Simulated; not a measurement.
**AgO: levels at named points**

Aim: the gap, band edges and levels at named points of AgO.

Method: DFT PBEsol, scalar-relativistic, plane waves, PAW.

That is the level of the relaxation; later steps name their own.

1 further run of the same task is left out (set aside as unsound or not needed).

### 1 The system as given

It takes space group P2_1/c (No. 14, monoclinic). Conventional cell: a = 5.753 Å, b = 3.534 Å, c = 5.514 Å, α = 90.00°, β = 107.96°, γ = 90.00°. Ag (site symmetry -1) has 2 O at 2.09 Å as nearest neighbours. Ag (site symmetry -1) is surrounded by 4 O at 2.02 to 2.03 Å. O (site symmetry 1) has 3 Ag at 2.02 to 2.09 Å as nearest neighbours.

Structure file:

```
Ag O
1.0
     5.75293    0.00000   -0.03558
     0.00000    3.53440    0.00000
    -1.66757    0.00000    5.25630
Ag O
4 4
Cartesian
  0.0000 0.0000 0.0000
  -0.8338 1.7672 2.6282
  2.0427 0.0000 2.6104
  2.8765 1.7672 -0.0178
  1.3149 1.1684 1.1288
  3.6043 2.9356 1.4638
  2.7705 2.3660 4.0920
  0.4811 0.5988 3.7569
```

It is the result of an earlier relaxation at this level (volume 13.33 Å³/atom; gap on the mesh: 0.06 eV).

### 2 Band edges over the whole zone

input.yaml

```yaml
crystal:
  lattice:
    - [5.7529271871, 0.0, -0.0355780708]
    - [0.0, 3.5344048325, 0.0]
    - [-1.6675667444, 0.0, 5.25630024]
  atoms:
    - { symbol: Ag, position: [0.0, 0.0, 0.0] }
    - { symbol: Ag, position: [0.0, 0.5, 0.5] }
    - { symbol: Ag, position: [0.5, 0.0, 0.5] }
    - { symbol: Ag, position: [0.5, 0.5, 0.0] }
    - { symbol: O, position: [0.2913712742, 0.330587708, 0.2167147729] }
    - { symbol: O, position: [0.7086287258, 0.830587708, 0.2832852271] }
    - { symbol: O, position: [0.7086287258, 0.669412292, 0.7832852271] }
    - { symbol: O, position: [0.2913712742, 0.169412292, 0.7167147729] }
basis:
  ecutwfc: 420
kpoints:
  mp_grid: { grid: [6, 10, 8] }
  band_path: { path: [VBM, CBM], npoints: 2 }
hamiltonian:
  xc: pbesol
scf:
  occupations: { method: gaussian, width: 0.01 }
output:
  forces: true
  stress: true
  eigenvalues: true
```

On the command line:

```
> dft run input.yaml --threads 4 --pin off --max-ram 10240MiB --backend cpu --events-out ev --progress --plain --runs-dir out
```

The program printed (excerpt; [...] marks lines left out):

```text
Warning: RAYON_NUM_THREADS=4 ignored (pool sized by the plan → 4); use --threads N
[...]
Pseudopotentials: kind: paw
Pseudopotential: Ag, paw, valence charge 19, recommended cutoff 420 eV (normal), Ag.paw
Pseudopotential: O, paw, valence charge 6, recommended cutoff 420 eV (normal), O.paw
Functional definition: PBEsol
[...]
Crystal: 8 atoms, lattice volume = 106.668 Å³
Basis set: ecut = 420 eV, 2073 PW (Γ), exchange–correlation on 80×48×80 points (8 copies of the dense FFT grid, shifted against one another)
Bands: 60, of which v1, the nominal top of the filled ones, is band 50 counted from 1 (49 counted from 0)
Symmetry: 4 space group operations
Space group: P21/c (ITA 14), of the structure as read, at distance tolerance 4.7e-5 Å
k-points: 156 of 480
[...]
SCF iter   1: F=—  HF=-32323.014809 eV  |F-HF|=—  |Δ(HF+E_count)|=         —  Δρ=1.86e-2  dr2=3.23e-1  ethr=1.77e-3  ⟨swp⟩=5.9  Hψ=29987  notcnv=0  defer=8
[...]
SCF iter   7: F=-32322.927755 eV  HF=-32322.927755 eV  |F-HF|=2.28e-8  |Δ(HF+E_count)|=   1.08e-7  Δρ=7.49e-6  dr2=6.03e-8  ethr=1.00e-10  ⟨swp⟩=8.9  Hψ=36524  notcnv=0
[...]
NSCF: frozen V_eff on 80 k-points
NSCF: frozen V_eff on 80 k-points
NSCF: frozen V_eff on 80 k-points
NSCF: frozen V_eff on 80 k-points
NSCF: frozen V_eff on 60 k-points
NSCF: frozen V_eff on 18 k-points
NSCF: frozen V_eff on 40 k-points
NSCF: frozen V_eff on 32 k-points
NSCF: frozen V_eff on 15 k-points
NSCF: frozen V_eff on 20 k-points
NSCF: frozen V_eff on 10 k-points
NSCF: frozen V_eff on 7 k-points
NSCF: frozen V_eff on 20 k-points
NSCF: frozen V_eff on 10 k-points
NSCF: frozen V_eff on 20 k-points
NSCF: frozen V_eff on 10 k-points
NSCF: frozen V_eff on 7 k-points
WARN: the band path's VBM lies 0.018 eV over its CBM: any gap on the run's own k-points comes from their sampling
NSCF: frozen V_eff on 3 k-points
SCF converged after 7 iterations
Free energy (F): -32322.927755 eV
[...]
E sigma→0 (E₀):  -32322.927755 eV
Fermi energy:    11.928536 eV
[...]
--- Forces (eV/Å), atoms counted from 1 ---
  atom   1  Ag    -0.00000000    -0.00000000     0.00000000
  atom   2  Ag     0.00000000     0.00000000     0.00000000
  atom   3  Ag     0.00000000    -0.00000000    -0.00000000
  atom   4  Ag    -0.00000000     0.00000000    -0.00000000
  atom   5  O      0.00030036    -0.00017425    -0.00050773
  atom   6  O     -0.00030036    -0.00017425     0.00050773
  atom   7  O     -0.00030036     0.00017425     0.00050773
  atom   8  O      0.00030036     0.00017425    -0.00050773
[...]
--- Stress (GPa, compression-positive) ---
       -0.025026      -0.000000       0.001235
       -0.000000       0.023723      -0.000000
        0.001233      -0.000000      -0.000833
  P = ⅓ Tr σ = -0.0007 GPa (-0.007 kbar)
--- Band table (eV; the first three rows and the last of 156) ---
[...]
```


### 3 Levels with PBEsol on the hybrid's mesh

Changes to input.yaml since step 2:

```diff
@@ -17,4 +17,15 @@
 kpoints:
-  mp_grid: { grid: [6, 10, 8] }
-  band_path: { path: [VBM, CBM], npoints: 2 }
+  mp_grid: { grid: [4, 4, 4] }
+  band_path:
+    path:
+      - [0.0, 0.0, 0.0]
+      - [0.0, 0.5, 0.0]
+      - [0.0, 0.5, 0.5]
+      - [0.0, 0.0, 0.5]
+      - [-0.5, 0.0, 0.5]
+      - [-0.5, 0.5, 0.5]
+      - [-0.5, 0.5, 0.0]
+      - [-0.5, 0.0, 0.0]
+      - [0.257812, 0.174479, -0.341146]
+    npoints: 1
 hamiltonian:
@@ -23,2 +34,3 @@
   occupations: { method: gaussian, width: 0.01 }
+  n_extra_bands: 7
 output:
```

On the command line:

```
> dft run input.yaml --threads 4 --pin off --max-ram 10240MiB --backend cpu --events-out ev --progress --plain --runs-dir out
```

The program printed:

```text
Warning: RAYON_NUM_THREADS=4 ignored (pool sized by the plan → 4); use --threads N
scf.n_extra_bands = 7 over 50 filled bands (N_el = 100.0): the run solves 57 bands
Engine: dft, x86_64-unknown-linux-gnu
[... 4 set-up lines as earlier in the session ...]
  exchange = pbesol_x
  correlation = pbesol_c
Crystal: 8 atoms, lattice volume = 106.668 Å³
Basis set: ecut = 420 eV, 2073 PW (Γ), exchange–correlation on 80×48×80 points (8 copies of the dense FFT grid, shifted against one another)
Bands: 57, of which v1, the nominal top of the filled ones, is band 50 counted from 1 (49 counted from 0)
[... 2 set-up lines as earlier in the session ...]
k-points: 30 of 64
Non-local potential: Ag, projectors of the file, l = 0: 3, l = 1: 2, l = 2: 2, l = 3: 1
Non-local potential: O, projectors of the file, l = 0: 2, l = 1: 2, l = 2: 1
PAW form: soft (Blöchl's): semilocal exchange-correlation on the pseudo side does not see the compensation charge
PAW frozen core: Ag, regenerated for the run's functional, and the local potential with it (the file was generated under x = pbe(κ = 0.804, μ = 0.2195149727645171), c = pbe(β = 0.06672455060314922))
PAW frozen core: O, regenerated for the run's functional, and the local potential with it (the file was generated under x = pbe(κ = 0.804, μ = 0.2195149727645171), c = pbe(β = 0.06672455060314922))
PAW one-centre angular grid: Ag, 590 points (default); XC on 64 Gauss nodes
PAW one-centre angular grid: O, 110 points (default); XC on 64 Gauss nodes
Initial density: superposition of atomic densities (neutral atoms: chi_scale 0, normalization atom), corrected by the library's trained network
Initial wavefunctions: pseudopotential atomic-orbital guess
Functional: x = pbesol(κ = 0.804, μ = 0.12345679012345678), c = pbesol(β = 0.046)
SCF iter   1: F=—  HF=-32323.020156 eV  |F-HF|=—  |Δ(HF+E_count)|=         —  Δρ=1.86e-2  dr2=3.20e-1  ethr=1.77e-3  ⟨swp⟩=5.8  Hψ=5328  notcnv=0
preconditioner: auto → Resta (q_TF=auto, 2.699 Å⁻¹)  ε∞=10.6  [insulator: Δε(μ)=0.206 eV  Ē_g=9.545 eV  σ=0.010 eV  W_gap=1.00  n_scr=34 (ndim 8)  ℏωp=29.6 eV  f_vac=0.001  D(μ)=0.00/eV (n_scr^D=0)  ε∞_Penn≈10.6]
SCF iter   2: F=—  HF=-32322.948696 eV  |F-HF|=—  |Δ(HF+E_count)|=   7.15e-2  Δρ=7.05e-3  dr2=5.66e-2  ethr=3.20e-4  ⟨swp⟩=3.0  Hψ=3140  notcnv=0  defer=57
SCF iter   3: F=—  HF=-32322.934576 eV  |F-HF|=—  |Δ(HF+E_count)|=   1.41e-2  Δρ=1.53e-3  dr2=3.73e-3  ethr=5.66e-5  ⟨swp⟩=2.0  Hψ=2689  notcnv=0  defer=57
SCF iter   4: F=—  HF=-32322.933944 eV  |F-HF|=—  |Δ(HF+E_count)|=   6.32e-4  Δρ=4.57e-4  dr2=3.95e-4  ethr=3.73e-6  ⟨swp⟩=2.0  Hψ=1863  notcnv=0  defer=57
SCF iter   5: F=—  HF=-32322.933911 eV  |F-HF|=—  |Δ(HF+E_count)|=   3.29e-5  Δρ=1.18e-4  dr2=2.26e-5  ethr=3.95e-7  ⟨swp⟩=2.6  Hψ=2390  notcnv=0  defer=57
SCF iter   6: F=—  HF=-32322.933830 eV  |F-HF|=—  |Δ(HF+E_count)|=   8.08e-5  Δρ=3.12e-5  dr2=1.70e-6  ethr=2.26e-8  ⟨swp⟩=2.2  Hψ=2453  notcnv=0  defer=57
SCF iter   7: F=—  HF=-32322.933830 eV  |F-HF|=—  |Δ(HF+E_count)|=   3.07e-8  Δρ=1.23e-5  dr2=1.54e-7  ethr=1.70e-9  ⟨swp⟩=2.4  Hψ=2493  notcnv=0  defer=57
SCF iter   8: F=-32322.933830 eV  HF=-32322.933830 eV  |F-HF|=1.87e-8  |Δ(HF+E_count)|=   9.55e-9  Δρ=5.33e-6  dr2=3.38e-8  ethr=1.00e-10  ⟨swp⟩=8.9  Hψ=6233  notcnv=0
SCF 1 converged in 8 iterations: F = -32322.933830 eV  dr2 = 3.38e-8
NSCF: frozen V_eff on 9 k-points
SCF converged after 8 iterations
Free energy (F): -32322.933830 eV
Harris-Foulkes:  -32322.933830 eV  (|F-HF|=1.87e-8)
Internal energy: -32322.933830 eV  (E = F + TS)
E sigma→0 (E₀):  -32322.933830 eV
Fermi energy:    11.948946 eV
--- Per-component energies (eV) ---
  E_band       = -1222.638756
  E_kinetic    = 2791.513503
  E_local      = -11292.776228  (includes V_loc(G=0)·N_el)
  E_nonlocal   = 527.173183
  E_hartree    = 4915.951766
  E_xc         = -1019.197973
  E_vxc        = -1302.229164  (∫ρ·V_xc dr)
  E_paw        = -15941.853073  (= ΣΔE_a)
  E_vpaw       = -1778.222445  (= ΣTr[D̂ρ^β])
  E_aug_tail   = 0.010764  (compensation charges beyond the density's cutoff)
  E_ewald      = -12305.187880
  E_core_change = 1.432108  (= ΣΔE_core)
  E_smearing   = -0.000000  (= −TS)
  E_closure    = -0.000000  (closes the sum)
  Σ components = -32322.933830   (vs F -32322.933830, Δ=0.00e0)
--- Forces (eV/Å), atoms counted from 1 ---
  atom   1  Ag    -0.00000000     0.00000000     0.00000000
  atom   2  Ag     0.00000000     0.00000000     0.00000000
  atom   3  Ag     0.00000000     0.00000000    -0.00000000
  atom   4  Ag    -0.00000000     0.00000000    -0.00000000
  atom   5  O     -0.00277654     0.00726858    -0.00090591
  atom   6  O      0.00277654     0.00726858     0.00090591
  atom   7  O      0.00277654    -0.00726858     0.00090591
  atom   8  O     -0.00277654    -0.00726858    -0.00090591
  max |Σ_I F_I| component: 0.00e0 eV/Å
--- Stress (GPa, compression-positive) ---
        0.007480      -0.000000      -0.086973
       -0.000000      -0.035365      -0.000000
       -0.086972      -0.000000       0.016807
  P = ⅓ Tr σ = -0.0037 GPa (-0.037 kbar)
--- Band table (eV; the first three rows and the last of 30) ---
  k-point 0: bands = ["-80.2906", "-80.2888", "-78.6558", "-78.6542", "-43.9716", "-43.9665", "-43.9554", "-43.9402", "-43.3830", "-43.3774", "-42.2816", "-42.2810", "-42.1473", "-42.1413", "-42.1115", "-42.1036", "-6.8671", "-6.1055", "-5.8644", "-5.7966", "4.5861", "4.6607", "4.8818", "5.3531", "5.5591", "6.9347", "7.1219", "7.3397", "7.4605", "7.6520", "7.8745", "8.1789", "8.2162", "8.2813", "8.3866", "8.5902", "8.7690", "8.7919", "8.9290", "9.0021", "9.2463", "9.3059", "9.3651", "9.3757", "9.6163", "9.8438", "10.2304", "10.3570", "11.2399", "11.8968", "12.8659", "13.4148", "13.5068", "16.0346", "16.4210", "18.6245", "19.7346"]
  k-point 1: bands = ["-80.2903", "-80.2890", "-78.6556", "-78.6545", "-43.9681", "-43.9654", "-43.9560", "-43.9443", "-43.3822", "-43.3782", "-42.2815", "-42.2810", "-42.1459", "-42.1417", "-42.1110", "-42.1054", "-6.7292", "-6.0874", "-5.9583", "-5.8997", "4.7964", "4.9936", "5.1300", "5.3259", "5.7328", "6.8328", "6.9699", "7.1157", "7.1194", "7.3143", "7.4921", "7.7732", "8.0820", "8.1868", "8.3941", "8.6169", "8.7495", "8.8029", "8.9606", "9.2377", "9.3313", "9.3889", "9.6082", "9.7490", "9.9555", "10.0289", "10.0782", "10.2950", "11.3333", "11.6487", "12.5453", "12.9450", "14.0059", "15.9649", "16.6612", "18.7972", "19.7532"]
  k-point 2: bands = ["-80.2897", "-80.2897", "-78.6550", "-78.6550", "-43.9638", "-43.9638", "-43.9531", "-43.9531", "-43.3802", "-43.3802", "-42.2811", "-42.2811", "-42.1433", "-42.1433", "-42.1089", "-42.1089", "-6.3773", "-6.3773", "-5.9800", "-5.9800", "5.0622", "5.0622", "5.7947", "5.7947", "6.2284", "6.2284", "6.3143", "6.3143", "7.0683", "7.0683", "7.4026", "7.4026", "8.2649", "8.2649", "8.3048", "8.3048", "8.8552", "8.8552", "9.0635", "9.0635", "9.4896", "9.4896", "9.6684", "9.6684", "10.2382", "10.2382", "10.6044", "10.6044", "11.2512", "11.2512", "12.2893", "12.2893", "15.0904", "15.0904", "17.7957", "17.7957", "20.1565"]
  k-point 29: bands = ["-80.2895", "-80.2895", "-78.6548", "-78.6548", "-43.9693", "-43.9693", "-43.9492", "-43.9492", "-43.3836", "-43.3836", "-42.2831", "-42.2831", "-42.1472", "-42.1472", "-42.1083", "-42.1083", "-6.3535", "-6.3535", "-5.8238", "-5.8238", "4.5688", "4.5688", "5.1567", "5.1567", "6.1410", "6.1410", "7.1558", "7.1558", "7.5149", "7.5149", "8.0226", "8.0226", "8.4036", "8.4036", "8.4291", "8.4291", "8.8420", "8.8420", "8.9442", "8.9442", "9.1539", "9.1539", "9.2478", "9.2478", "9.4948", "9.4948", "10.3236", "10.3236", "11.8197", "11.8197", "13.0187", "13.0187", "16.4455", "16.4455", "17.8564", "17.8564", "19.1891"]
```

Run time: 12 s. Hardware: 4 threads of Intel Xeon at 2.50GHz (Skylake/Cascade Lake), shared host; peak memory 0.52 GiB.

Levels at named points, in eV from the top of the last band filled by count:

```tsv
point	band 48	band 49	band 50	band 51	band 52	band 53
Γ	-1.54	-0.66	0.00	0.97	1.52	1.61
Z	-1.38	-0.96	-0.96	1.13	1.13	4.59
D	-1.31	-0.83	-0.83	0.21	0.21	5.27
B	-1.29	-0.65	-0.65	0.39	0.39	3.19
A	-1.35	-1.09	-1.09	0.48	0.48	3.82
E	-1.57	-0.08	-0.08	1.12	1.12	4.55
C_2	-1.23	-0.48	-0.48	0.71	0.71	4.53
Y_2	-1.12	-0.91	-0.42	0.10	1.37	3.24
bottom*	-1.33	-0.70	-0.48	-0.02	0.91	2.92
```

* Points where the relaxation's level has its edges, typed into the path; another level's edges can lie beside them.

(Part 1 of 2 ends here.)
